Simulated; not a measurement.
# TaO3: biaxial against axial strain, part 2 of 3

The task, for TaO3: map the energy over biaxial and axial strain.

DFT PBEsol, scalar-relativistic, plane waves, PAW. The steps go on from the part before.

## (8) Changed: dr2_threshold 1.0e-09, accuracy high, ecutwfc left out

input.yaml

```yaml
crystal:
  lattice:
    - [3.609387135, 0.0, 0.0]
    - [0.0, 3.609387135, 0.0]
    - [0.0, 0.0, 4.2371066368]
  atoms:
    - { symbol: Ta, position: [0.5, 0.5, 0.5] }
    - { symbol: O, position: [0.0, 0.5, 0.5], spin: 0.2 }
    - { symbol: O, position: [0.5, 0.5, 0.0], spin: 0.2 }
    - { symbol: O, position: [0.5, 0.0, 0.5], spin: 0.2 }
kpoints:
  mp_grid: { grid: [12, 12, 12] }
hamiltonian:
  xc: pbesol
scf:
  occupations: { method: gaussian, width: 0.15 }
  convergence: { dr2_threshold: 1.0e-09 }
output:
  forces: true
  eigenvalues: true
  stress: true
magnetization:
  spin_polarized: true
accuracy: high
```

Started as:

```
dft run input.yaml --threads 2 --pin off --max-ram 5120MiB --backend cpu --events-out ev --progress --plain --runs-dir out
```

Standard output:

```text
Warning: output.stress: scf.convergence.dr2_threshold = 1e-9 eV is looser than the 4e-10 eV advised for a printed stress (1e-10 eV for each atom of the cell: 4). What an SCF threshold leaves in a stress goes as its square root, and in the free energy as the threshold itself, and one threshold admits the most on a small cell: of the crystals measured, under no hybrid functional and no lock of the moments, on runs that ended without the residual-converged pass, on stresses that held no estimate of that error, the worst erred by over 100 MPa in a component at 1e-7 eV an atom and by under 5 at 1e-10. Set scf.convergence.dr2_threshold to 4e-10 eV or tighter. The threshold is an SCF's pass mark: one that does not reach it within its budget of iterations ends unconverged, or closes short of it on a stop that the run arms, and scf.convergence.dr2_threshold's page says what that costs each kind of run
Warning: RAYON_NUM_THREADS=2 ignored (pool sized by the plan → 2); use --threads N
[... 7 set-up lines as earlier in the session ...]
Crystal: 4 atoms, lattice volume = 55.200 Å³
Basis set: ecut = 420 eV, 1063 PW (Γ), exchange–correlation on 60×60×72 points (8 copies of the dense FFT grid, shifted against one another)
Bands: 20, of which v1, the nominal top of the filled ones, is band 16 counted from 1 (15 counted from 0)
[... 2 set-up lines as earlier in the session ...]
Magnetic group: BNS 123.339 (UNI 999), of the structure as read, at distance tolerance 3.8e-5 Å
k-points: 196 of 1728
[... 8 set-up lines as earlier in the session ...]
Starting moments: Σ|m| = 0.6 μB on 3 of 4 sites
[... 2 set-up lines as earlier in the session ...]
SCF iter   1: F=—  HF=-11482.478590 eV  |F-HF|=—  |Δ(HF+E_count)|=         —  Δρ=5.52e-2 (↑3.59e-2 ↓5.52e-2)  dr2=4.22e0  dr2_m=2.02e-1  M=0.779 μB ∫|m|=0.901 μB  β_m=0.30  ethr=3.10e-3  ⟨swp⟩=5.2  Hψ=37470  notcnv=0
Mixer restart at iter 1: flushing history
preconditioner: auto → Kerker (q_TF=auto, 2.478 Å⁻¹)  [metal: Δε(μ)=0.004 eV  Ē_g=11.583 eV  σ=0.150 eV  W_gap=0.01  n_scr=18 (ndim 8)  ℏωp=24.0 eV  f_vac=0.105  D(μ)=2.78/eV (n_scr^D=28)]
spin=Collinear: Kerker preconditioning applied to the charge; magnetization (m = ρ↑ − ρ↓) channel mixes plain (no charge-response kernel on spin).
SCF iter   2: F=—  HF=-11484.194256 eV  |F-HF|=—  |Δ(HF+E_count)|=    1.72e0  Δρ=3.84e-2 (↑2.75e-2 ↓3.84e-2)  dr2=1.94e0  dr2_m=1.66e-1  M=0.874 μB ∫|m|=1.003 μB  β_m=0.58  ethr=3.10e-3  ⟨swp⟩=2.0  Hψ=12595  notcnv=0
SCF iter   3: F=—  HF=-11488.289126 eV  |F-HF|=—  |Δ(HF+E_count)|=    4.09e0  Δρ=1.23e-2 (↑1.17e-2 ↓1.23e-2)  dr2=3.53e-1  dr2_m=1.47e-2  M=0.938 μB ∫|m|=1.066 μB  β_m=0.71  ethr=3.10e-3  ⟨swp⟩=2.3  Hψ=14907  notcnv=0
SCF iter   4: F=—  HF=-11488.451473 eV  |F-HF|=—  |Δ(HF+E_count)|=   1.62e-1  Δρ=4.85e-3 (↑4.79e-3 ↓4.85e-3)  dr2=6.83e-2  dr2_m=1.11e-4  M=0.930 μB ∫|m|=1.059 μB  β_m=0.86  ethr=1.14e-3  ⟨swp⟩=2.8  Hψ=16090  notcnv=0
SCF iter   5: F=—  HF=-11488.469698 eV  |F-HF|=—  |Δ(HF+E_count)|=   1.82e-2  Δρ=3.45e-3 (↑2.25e-3 ↓3.45e-3)  dr2=1.23e-2  dr2_m=2.20e-3  M=0.894 μB ∫|m|=1.024 μB  β_m=0.93  ethr=2.20e-4  ⟨swp⟩=2.3  Hψ=11679  notcnv=0
SCF iter   6: F=—  HF=-11488.479274 eV  |F-HF|=—  |Δ(HF+E_count)|=   9.58e-3  Δρ=8.41e-4 (↑8.41e-4 ↓7.81e-4)  dr2=2.19e-3  dr2_m=3.01e-5  M=0.889 μB ∫|m|=1.015 μB  β_m=0.96  ethr=3.98e-5  ⟨swp⟩=2.0  Hψ=12703  notcnv=0
SCF iter   7: F=—  HF=-11488.482893 eV  |F-HF|=—  |Δ(HF+E_count)|=   3.62e-3  Δρ=6.75e-4 (↑3.31e-4 ↓6.75e-4)  dr2=7.42e-4  dr2_m=3.88e-5  M=0.894 μB ∫|m|=1.020 μB  β_m=0.98  ethr=7.05e-6  ⟨swp⟩=2.0  Hψ=12487  notcnv=0
SCF iter   8: F=—  HF=-11488.484157 eV  |F-HF|=—  |Δ(HF+E_count)|=   1.26e-3  Δρ=3.28e-4 (↑3.28e-4 ↓2.72e-4)  dr2=1.84e-4  dr2_m=1.11e-6  M=0.894 μB ∫|m|=1.020 μB  β_m=0.96  ethr=2.39e-6  ⟨swp⟩=2.0  Hψ=12970  notcnv=0
SCF iter   9: F=—  HF=-11488.484382 eV  |F-HF|=—  |Δ(HF+E_count)|=   2.25e-4  Δρ=8.28e-5 (↑5.21e-5 ↓8.28e-5)  dr2=8.75e-6  dr2_m=4.02e-7  M=0.893 μB ∫|m|=1.019 μB  β_m=0.98  ethr=5.95e-7  ⟨swp⟩=2.0  Hψ=12582  notcnv=0
SCF iter  10: F=—  HF=-11488.484692 eV  |F-HF|=—  |Δ(HF+E_count)|=   3.09e-4  Δρ=3.17e-5 (↑1.76e-5 ↓3.17e-5)  dr2=1.23e-6  dr2_m=5.18e-8  M=0.893 μB ∫|m|=1.018 μB  β_m=0.96  ethr=2.82e-8  ⟨swp⟩=2.3  Hψ=12732  notcnv=0
SCF iter  11: F=—  HF=-11488.484692 eV  |F-HF|=—  |Δ(HF+E_count)|=   7.86e-7  Δρ=1.16e-5 (↑1.16e-5 ↓5.51e-6)  dr2=1.05e-7  dr2_m=1.30e-8  M=0.893 μB ∫|m|=1.018 μB  β_m=0.97  ethr=3.98e-9  ⟨swp⟩=2.0  Hψ=12346  notcnv=0
SCF iter  12: F=—  HF=-11488.484693 eV  |F-HF|=—  |Δ(HF+E_count)|=   5.38e-7  Δρ=2.07e-6 (↑2.07e-6 ↓2.04e-6)  dr2=8.05e-9  dr2_m=6.10e-10  M=0.893 μB ∫|m|=1.018 μB  β_m=0.99  ethr=3.40e-10  ⟨swp⟩=2.2  Hψ=12168  notcnv=0
SCF iter  13: F=—  HF=-11488.484693 eV  |F-HF|=—  |Δ(HF+E_count)|=   6.39e-8  Δρ=1.00e-6 (↑6.06e-7 ↓1.00e-6)  dr2=2.36e-9  dr2_m=6.32e-11  M=0.893 μB ∫|m|=1.018 μB  β_m=0.99  ethr=2.60e-11  ⟨swp⟩=2.4  Hψ=12176  notcnv=0
SCF iter  14: F=—  HF=-11488.484693 eV  |F-HF|=—  |Δ(HF+E_count)|=   2.20e-9  Δρ=2.59e-7 (↑2.05e-7 ↓2.59e-7)  dr2=9.21e-11  dr2_m=1.23e-11  M=0.893 μB ∫|m|=1.018 μB  β_m=1.00  ethr=7.60e-12  ⟨swp⟩=2.1  Hψ=11154  notcnv=0
SCF iter  15: F=-11488.484693 eV  HF=-11488.484693 eV  |F-HF|=1.64e-11  |Δ(HF+E_count)|=  1.84e-10  Δρ=1.88e-7 (↑1.42e-7 ↓1.88e-7)  dr2=5.58e-11  dr2_m=2.26e-12  M=0.893 μB ∫|m|=1.018 μB  ethr=1.00e-12  ⟨swp⟩=2.1  Hψ=24210  notcnv=0
SCF 1 converged in 15 iterations: F = -11488.484693 eV  dr2 = 5.58e-11
the search or the solves at the SCF's close seem to have found levels that the self-consistency loop had missed (the run counts 3). By its estimate they hold under 1e-12 electrons; where the run keeps them, the occupations were computed again with them
SCF converged after 15 iterations
Magnetization: 0.8930 μB (15.9465 up, 15.0535 down)
Absolute magnetization: 1.0182 μB (∫|ρ↑−ρ↓|, with the PAW one-centre terms)
Spin contamination: 0.0077 ħ² per cell (⟨S²⟩ above its minimum at these occupations)
Per-site moments (μB) at R_I (Å): [(-0.020050108960063907, 0.7444360965937501), (0.13208691468175943, 0.7444360965937501), (0.5822739600374875, 0.8739032438400001), (0.13208691468175937, 0.7444360965937501)]
Free energy (F): -11488.484693 eV
Harris-Foulkes:  -11488.484693 eV  (|F-HF|=1.64e-11)
Internal energy: -11488.449563 eV  (E = F + TS)
E sigma→0 (E₀):  -11488.467128 eV
Entropy (-TS):   -0.035130 eV (-8.782 meV/atom)
Fermi energy:    5.407553 eV
--- Per-component energies (eV) ---
  E_band       = -309.462983
  E_kinetic    = 896.488282
  E_local      = -2549.795073  (includes V_loc(G=0)·N_el)
  E_nonlocal   = 166.562248
  E_hartree    = 942.706595
  E_xc         = -434.394257
  E_vxc        = -482.428320  (∫ρ·V_xc dr)
  E_paw        = -8732.628835  (= ΣΔE_a)
  E_vpaw       = -225.710887  (= ΣTr[D̂ρ^β])
  E_aug_tail   = 0.007667  (compensation charges beyond the density's cutoff)
  E_ewald      = -1777.715700
  E_core_change = 0.319510  (= ΣΔE_core)
  E_smearing   = -0.035130  (= −TS)
  E_closure    = 0.000000  (closes the sum)
  Σ components = -11488.484693   (vs F -11488.484693, Δ=0.00e0)
--- Forces (eV/Å), atoms counted from 1 ---
  atom   1  Ta     0.00000000    -0.00000000    -0.00000000
  atom   2  O      0.00000000     0.00000000     0.00000000
  atom   3  O     -0.00000000    -0.00000000    -0.00000000
  atom   4  O      0.00000000    -0.00000000    -0.00000000
  max |Σ_I F_I| component: 1.35e-28 eV/Å
--- Stress (GPa, compression-positive) ---
       62.637368       0.000000       0.000000
        0.000000      62.637368       0.000000
        0.000000       0.000000     -18.498003
  P = ⅓ Tr σ = 35.5922 GPa (355.922 kbar)
--- Band table (eV; the first three rows and the last of 392) ---
  k-point 0 ↑: bands = ["-60.8948", "-27.9001", "-27.9001", "-27.4987", "-12.9889", "-12.4765", "-11.3164", "2.2293", "3.2778", "3.2778", "3.9546", "4.3047", "4.3047", "4.4612", "5.1286", "5.1286", "8.5574", "8.5574", "8.6169", "10.9965"]
  k-point 1 ↑: bands = ["-60.8947", "-27.9000", "-27.9000", "-27.5019", "-12.9840", "-12.4761", "-11.2813", "2.1778", "3.2805", "3.2805", "3.9462", "4.2404", "4.2502", "4.2502", "5.1175", "5.1175", "8.6186", "8.6700", "8.6700", "11.2648"]
  k-point 2 ↑: bands = ["-60.8947", "-27.8998", "-27.8998", "-27.5109", "-12.9713", "-12.4751", "-11.1823", "2.0068", "3.2897", "3.2897", "3.7435", "3.9254", "4.1055", "4.1055", "5.0957", "5.0957", "8.6231", "8.9674", "8.9674", "11.9119"]
  k-point 195 ↓: bands = ["-60.9156", "-28.2102", "-28.2102", "-27.5542", "-9.7262", "-9.7262", "-9.6214", "-1.4427", "-0.6791", "-0.3574", "1.0782", "1.0782", "1.3092", "5.8492", "5.9133", "5.9133", "13.5340", "13.5340", "14.7258", "14.8870"]
```

Run time: 19 s. Hardware: 2 threads of Arm Neoverse V2, shared host; peak memory 0.61 GiB.

```tsv
run	ending	energy change	pressure (GPa)	gap (eV)	abs. moment (μB)	force (eV/Å)	cycles	time
step 7	converged	0	35.6	0.00	1.02	0.00	13	22 s
variant	converged	0.0 meV/atom	35.6	0.00	1.02	0.00	15	19 s
```

Changing the convergence setting and accuracy level leaves the energy as it was (0.0 meV/atom).

## (9) At p = 0.000, q = -0.080

input.yaml

```yaml
crystal:
  lattice:
    - [3.9232468859, 0.0, 0.0]
    - [0.0, 3.9232468859, 0.0]
    - [0.0, 0.0, 3.609387135]
  atoms:
    - { symbol: Ta, position: [0.5, 0.5, 0.5] }
    - { symbol: O, position: [0.0, 0.5, 0.5], spin: 0.2 }
    - { symbol: O, position: [0.5, 0.5, 0.0], spin: 0.2 }
    - { symbol: O, position: [0.5, 0.0, 0.5], spin: 0.2 }
basis:
  ecutwfc: 420
kpoints:
  mp_grid: { grid: [12, 12, 12] }
hamiltonian:
  xc: pbesol
scf:
  occupations: { method: gaussian, width: 0.15 }
output:
  forces: true
  stress: true
  eigenvalues: true
  populations: true
magnetization:
  spin_polarized: true
```

Started as:

```
dft run input.yaml --threads 2 --pin off --max-ram 5120MiB --backend cpu --events-out ev --progress --plain --runs-dir out
```

Standard output (excerpt; [...] marks lines left out):

```text
[...]
the search or the solves at the SCF's close seem to have found levels that the self-consistency loop had missed (the run counts 2). By its estimate they hold under 1e-12 electrons; where the run keeps them, the occupations were computed again with them
SCF converged after 16 iterations
Magnetization: 0.8870 μB (15.9435 up, 15.0565 down)
Absolute magnetization: 1.0341 μB (∫|ρ↑−ρ↓|, with the PAW one-centre terms)
[...]
  k-point 0 ↑: bands = ["-61.1136", "-28.1216", "-27.7783", "-27.7783", "-13.0895", "-12.0444", "-11.6939", "2.5323", "2.5323", "3.2919", "3.9987", "3.9987", "4.2958", "4.5534", "4.5534", "4.9166", "8.4218", "8.4510", "8.4510", "12.0044"]
[...]
--- Löwdin populations: 4 sites ---
  site symbol       q [e]    m [muB]
     0     Ta     11.3025    -0.1056
     1      O      6.5338     0.3880
     2      O      6.5000     0.2219
     3      O      6.5338     0.3880
  spilling = 0.004193 (of n_electrons = 31.000000)
```

It took 22 s on 2 threads of Arm Neoverse V2, shared host; peak memory 0.59 GiB.

## (10) Variant: ecutrho_ratio 6, mp_grid.grid [8, 8, 8]

Changes to input.yaml since step 9:

```diff
@@ -12,4 +12,5 @@
   ecutwfc: 420
+  ecutrho_ratio: 6
 kpoints:
-  mp_grid: { grid: [12, 12, 12] }
+  mp_grid: { grid: [8, 8, 8] }
 hamiltonian:
@@ -20,5 +21,4 @@
   forces: true
+  eigenvalues: true
   stress: true
-  eigenvalues: true
-  populations: true
 magnetization:
```

Started as:

```
dft run input.yaml --threads 2 --pin off --max-ram 5120MiB --backend cpu --events-out ev --progress --plain --runs-dir out
```

Standard output:

```text
Warning: RAYON_NUM_THREADS=2 ignored (pool sized by the plan → 2); use --threads N
[... 7 set-up lines as earlier in the session ...]
Crystal: 4 atoms, lattice volume = 55.555 Å³
Basis set: ecut = 420 eV, 1085 PW (Γ), exchange–correlation on 72×72×60 points (8 copies of the dense FFT grid, shifted against one another)
Bands: 20, of which v1, the nominal top of the filled ones, is band 16 counted from 1 (15 counted from 0)
[... 2 set-up lines as earlier in the session ...]
Magnetic group: BNS 123.339 (UNI 999), of the structure as read, at distance tolerance 3.8e-5 Å
k-points: 75 of 512
[... 7 set-up lines as earlier in the session ...]
Initial density: superposition of atomic densities (chi_scale 0.1, normalization cell, long waves kept (reshape's long-wave potential 0.00 eV rms))
Starting moments: Σ|m| = 0.6 μB on 3 of 4 sites
[... 2 set-up lines as earlier in the session ...]
SCF iter   1: F=—  HF=-11484.115057 eV  |F-HF|=—  |Δ(HF+E_count)|=         —  Δρ=4.02e-2 (↑3.93e-2 ↓4.02e-2)  dr2=3.46e0  dr2_m=3.91e-2  M=0.167 μB ∫|m|=0.228 μB  β_m=0.30  ethr=3.10e-3  ⟨swp⟩=5.2  Hψ=14397  notcnv=0
Mixer restart at iter 1: flushing history
preconditioner: auto → Kerker (q_TF=auto, 2.476 Å⁻¹)  [metal: Δε(μ)=0.002 eV  Ē_g=11.569 eV  σ=0.150 eV  W_gap=0.01  n_scr=18 (ndim 8)  ℏωp=23.9 eV  f_vac=0.106  D(μ)=2.37/eV (n_scr^D=18)]
spin=Collinear: Kerker preconditioning applied to the charge; magnetization (m = ρ↑ − ρ↓) channel mixes plain (no charge-response kernel on spin).
SCF iter   2: F=—  HF=-11485.588850 eV  |F-HF|=—  |Δ(HF+E_count)|=    1.47e0  Δρ=2.85e-2 (↑2.38e-2 ↓2.85e-2)  dr2=1.46e0  dr2_m=1.75e-2  M=0.190 μB ∫|m|=0.244 μB  β_m=0.53  ethr=3.10e-3  ⟨swp⟩=2.0  Hψ=4766  notcnv=0
SCF iter   3: F=—  HF=-11489.175910 eV  |F-HF|=—  |Δ(HF+E_count)|=    3.59e0  Δρ=1.10e-2 (↑1.02e-2 ↓1.10e-2)  dr2=2.88e-1  dr2_m=1.23e-3  M=0.244 μB ∫|m|=0.286 μB  β_m=0.71  ethr=3.10e-3  ⟨swp⟩=2.1  Hψ=5663  notcnv=0
SCF iter   4: F=—  HF=-11489.558127 eV  |F-HF|=—  |Δ(HF+E_count)|=   3.82e-1  Δρ=4.93e-3 (↑4.93e-3 ↓3.91e-3)  dr2=4.36e-2  dr2_m=1.90e-3  M=0.315 μB ∫|m|=0.358 μB  β_m=0.86  ethr=9.30e-4  ⟨swp⟩=2.5  Hψ=6181  notcnv=0
SCF iter   5: F=—  HF=-11489.570648 eV  |F-HF|=—  |Δ(HF+E_count)|=   1.25e-2  Δρ=2.87e-3 (↑2.16e-3 ↓2.87e-3)  dr2=7.69e-3  dr2_m=2.40e-3  M=0.414 μB ∫|m|=0.470 μB  β_m=0.93  ethr=1.41e-4  ⟨swp⟩=2.2  Hψ=4790  notcnv=0
SCF iter   6: F=—  HF=-11489.584139 eV  |F-HF|=—  |Δ(HF+E_count)|=   1.35e-2  Δρ=4.33e-3 (↑4.13e-3 ↓4.33e-3)  dr2=7.83e-4  dr2_m=8.90e-3  M=0.625 μB ∫|m|=0.706 μB  β_m=0.86  ethr=2.48e-5  ⟨swp⟩=2.1  Hψ=5157  notcnv=0
SCF iter   7: F=-11489.586216 eV  HF=-11489.588713 eV  |F-HF|=2.50e-3  |Δ(HF+E_count)|=   4.57e-3  Δρ=3.51e-3 (↑3.51e-3 ↓3.04e-3)  dr2=4.37e-3  dr2_m=4.57e-3  M=0.882 μB ∫|m|=1.007 μB  β_m=0.98  ethr=2.53e-6  ⟨swp⟩=3.3  Hψ=7059  notcnv=0
SCF iter   8: F=-11489.587636 eV  HF=-11489.588692 eV  |F-HF|=1.06e-3  |Δ(HF+E_count)|=   2.03e-5  Δρ=3.02e-3 (↑2.65e-3 ↓3.02e-3)  dr2=1.47e-3  dr2_m=3.54e-3  M=0.898 μB ∫|m|=1.030 μB  β_m=0.78  ethr=2.53e-6  ⟨swp⟩=3.2  Hψ=6356  notcnv=0
SCF iter   9: F=-11489.588718 eV  HF=-11489.588530 eV  |F-HF|=1.88e-4  |Δ(HF+E_count)|=   1.63e-4  Δρ=7.74e-4 (↑7.74e-4 ↓6.74e-4)  dr2=6.39e-5  dr2_m=2.33e-4  M=0.946 μB ∫|m|=1.104 μB  β_m=0.90  ethr=2.53e-6  ⟨swp⟩=2.0  Hψ=5547  notcnv=0
SCF iter  10: F=-11489.588747 eV  HF=-11489.588752 eV  |F-HF|=4.40e-6  |Δ(HF+E_count)|=   2.22e-4  Δρ=5.24e-4 (↑5.22e-4 ↓5.24e-4)  dr2=1.33e-5  dr2_m=1.36e-4  M=0.934 μB ∫|m|=1.085 μB  β_m=0.95  ethr=2.06e-7  ⟨swp⟩=2.5  Hψ=5126  notcnv=0
SCF iter  11: F=-11489.588764 eV  HF=-11489.588767 eV  |F-HF|=2.46e-6  |Δ(HF+E_count)|=   1.49e-5  Δρ=2.56e-4 (↑2.56e-4 ↓1.98e-4)  dr2=4.32e-6  dr2_m=2.56e-5  M=0.942 μB ∫|m|=1.098 μB  β_m=0.90  ethr=4.28e-8  ⟨swp⟩=3.4  Hψ=6557  notcnv=0
SCF iter  12: F=-11489.588768 eV  HF=-11489.588767 eV  |F-HF|=8.75e-7  |Δ(HF+E_count)|=   4.56e-7  Δρ=1.09e-4 (↑1.09e-4 ↓1.05e-4)  dr2=5.03e-7  dr2_m=5.62e-6  M=0.941 μB ∫|m|=1.096 μB  β_m=0.91  ethr=1.39e-8  ⟨swp⟩=2.1  Hψ=4449  notcnv=0  defer=3
SCF iter  13: F=-11489.588769 eV  HF=-11489.588768 eV  |F-HF|=3.15e-7  |Δ(HF+E_count)|=   1.18e-6  Δρ=4.62e-5 (↑4.62e-5 ↓4.28e-5)  dr2=1.24e-7  dr2_m=9.71e-7  M=0.940 μB ∫|m|=1.095 μB  β_m=0.96  ethr=1.62e-9  ⟨swp⟩=2.2  Hψ=4774  notcnv=0  defer=3
SCF iter  14: F=-11489.588769 eV  HF=-11489.588769 eV  |F-HF|=3.04e-7  |Δ(HF+E_count)|=   6.49e-7  Δρ=5.48e-5 (↑5.48e-5 ↓5.47e-5)  dr2=2.17e-8  dr2_m=1.52e-6  M=0.940 μB ∫|m|=1.096 μB  β_m=0.94  ethr=3.99e-10  ⟨swp⟩=2.1  Hψ=4684  notcnv=0  defer=4
SCF iter  15: F=-11489.588769 eV  HF=-11489.588769 eV  |F-HF|=4.22e-10  |Δ(HF+E_count)|=   1.71e-7  Δρ=5.98e-6 (↑5.98e-6 ↓5.49e-6)  dr2=4.22e-9  dr2_m=1.62e-8  M=0.940 μB ∫|m|=1.095 μB  β_m=0.97  ethr=6.99e-11  ⟨swp⟩=3.2  Hψ=6569  notcnv=0  defer=4
SCF iter  16: F=-11489.588769 eV  HF=-11489.588769 eV  |F-HF|=6.28e-10  |Δ(HF+E_count)|=   1.89e-9  Δρ=7.12e-7 (↑7.12e-7 ↓5.38e-7)  dr2=4.58e-10  dr2_m=1.31e-10  M=0.940 μB ∫|m|=1.095 μB  β_m=0.99  ethr=1.36e-11  ⟨swp⟩=2.1  Hψ=4765  notcnv=0  defer=4
SCF iter  17: F=-11489.588769 eV  HF=-11489.588769 eV  |F-HF|=2.86e-10  |Δ(HF+E_count)|=  5.73e-10  Δρ=1.80e-7 (↑1.12e-7 ↓1.80e-7)  dr2=6.25e-11  dr2_m=2.77e-12  M=0.940 μB ∫|m|=1.095 μB  ethr=1.48e-12  ⟨swp⟩=1.1  Hψ=8042  notcnv=0
SCF 1 converged in 17 iterations: F = -11489.588769 eV  dr2 = 6.25e-11
at 1 of the mixer's solves, the last at iteration 6, it left a direction of its history that read negative out of its fit and stepped the other way along it
SCF converged after 17 iterations
Magnetization: 0.9396 μB (15.9698 up, 15.0302 down)
Absolute magnetization: 1.0948 μB (∫|ρ↑−ρ↓|, with the PAW one-centre terms)
Spin contamination: 0.0055 ħ² per cell (⟨S²⟩ above its minimum at these occupations)
Per-site moments (μB) at R_I (Å): [(-0.026409686807968347, 0.7444360965937501), (0.3476383232745848, 0.8091696702168749), (0.19893307016734077, 0.7444360965937501), (0.34763832327458505, 0.8091696702168749)]
Free energy (F): -11489.588769 eV
Harris-Foulkes:  -11489.588769 eV  (|F-HF|=2.86e-10)
Internal energy: -11489.563224 eV  (E = F + TS)
E sigma→0 (E₀):  -11489.575997 eV
Entropy (-TS):   -0.025544 eV (-6.386 meV/atom)
Fermi energy:    5.167716 eV
--- Per-component energies (eV) ---
  E_band       = -312.581157
  E_kinetic    = 892.024151
  E_local      = -2506.261326  (includes V_loc(G=0)·N_el)
  E_nonlocal   = 165.292923
  E_hartree    = 921.177294
  E_xc         = -433.638193
  E_vxc        = -481.489704  (∫ρ·V_xc dr)
  E_paw        = -8731.586846  (= ΣΔE_a)
  E_vpaw       = -224.503404  (= ΣTr[D̂ρ^β])
  E_aug_tail   = 0.001580  (compensation charges beyond the density's cutoff)
  E_ewald      = -1796.892317
  E_core_change = 0.319510  (= ΣΔE_core)
  E_smearing   = -0.025544  (= −TS)
  E_closure    = 0.000000  (closes the sum)
  Σ components = -11489.588769   (vs F -11489.588769, Δ=0.00e0)
--- Forces (eV/Å), atoms counted from 1 ---
  atom   1  Ta     0.00000000    -0.00000000    -0.00000000
  atom   2  O      0.00000000     0.00000000     0.00000000
  atom   3  O     -0.00000000    -0.00000000    -0.00000000
  atom   4  O      0.00000000    -0.00000000    -0.00000000
  max |Σ_I F_I| component: 1.39e-28 eV/Å
--- Stress (GPa, compression-positive) ---
        5.309478       0.000000       0.000000
        0.000000       5.309478       0.000000
        0.000000       0.000000      61.673084
  P = ⅓ Tr σ = 24.0973 GPa (240.973 kbar)
--- Band table (eV; the first three rows and the last of 150) ---
  k-point 0 ↑: bands = ["-61.1139", "-28.1223", "-27.7780", "-27.7780", "-13.0968", "-12.0588", "-11.7094", "2.5235", "2.5235", "3.2811", "3.9820", "3.9820", "4.2824", "4.5399", "4.5399", "4.9057", "8.4228", "8.4519", "8.4519", "12.0013"]
  k-point 1 ↑: bands = ["-61.1136", "-28.1703", "-27.7757", "-27.7757", "-12.8153", "-12.0209", "-11.7034", "2.4096", "2.4096", "2.8960", "3.7529", "3.7529", "4.1879", "4.2142", "4.4949", "4.4949", "8.4440", "9.1076", "9.1076", "12.2701"]
  k-point 2 ↑: bands = ["-61.1129", "-28.2827", "-27.7702", "-27.7702", "-12.2852", "-11.6977", "-11.6888", "1.2782", "2.0529", "2.0529", "3.4371", "3.4371", "3.4501", "4.0554", "4.4730", "4.4730", "8.4957", "10.5102", "10.5102", "12.9881"]
  k-point 74 ↓: bands = ["-61.1434", "-28.4449", "-27.9175", "-27.9175", "-9.9280", "-9.9280", "-9.9125", "-1.3231", "0.0816", "0.2198", "0.3858", "0.3858", "1.4251", "5.7942", "5.7942", "5.9558", "12.8506", "13.8546", "13.8546", "14.6341"]
```

Wall time 8.2 s (2 threads of Arm Neoverse V2, shared host); peak memory 0.48 GiB.

```tsv
run	ending	energy change	pressure (GPa)	gap (eV)	abs. moment (μB)	force (eV/Å)	cycles	time
step 9	converged	0	24.1	0.00	1.03	0.00	16	22 s
variant	converged	-0.5 meV/atom	24.1	0.00	1.09	0.00	17	8.2 s
```

Changing the numerical grids and k-point mesh moves the energy by -0.5 meV/atom, and the absolute moment goes from 1.03 to 1.09 μB. Cost: 17 SCF cycles against 16, 8.2 s against 22 s.

(Continued in part 3 of 3.)
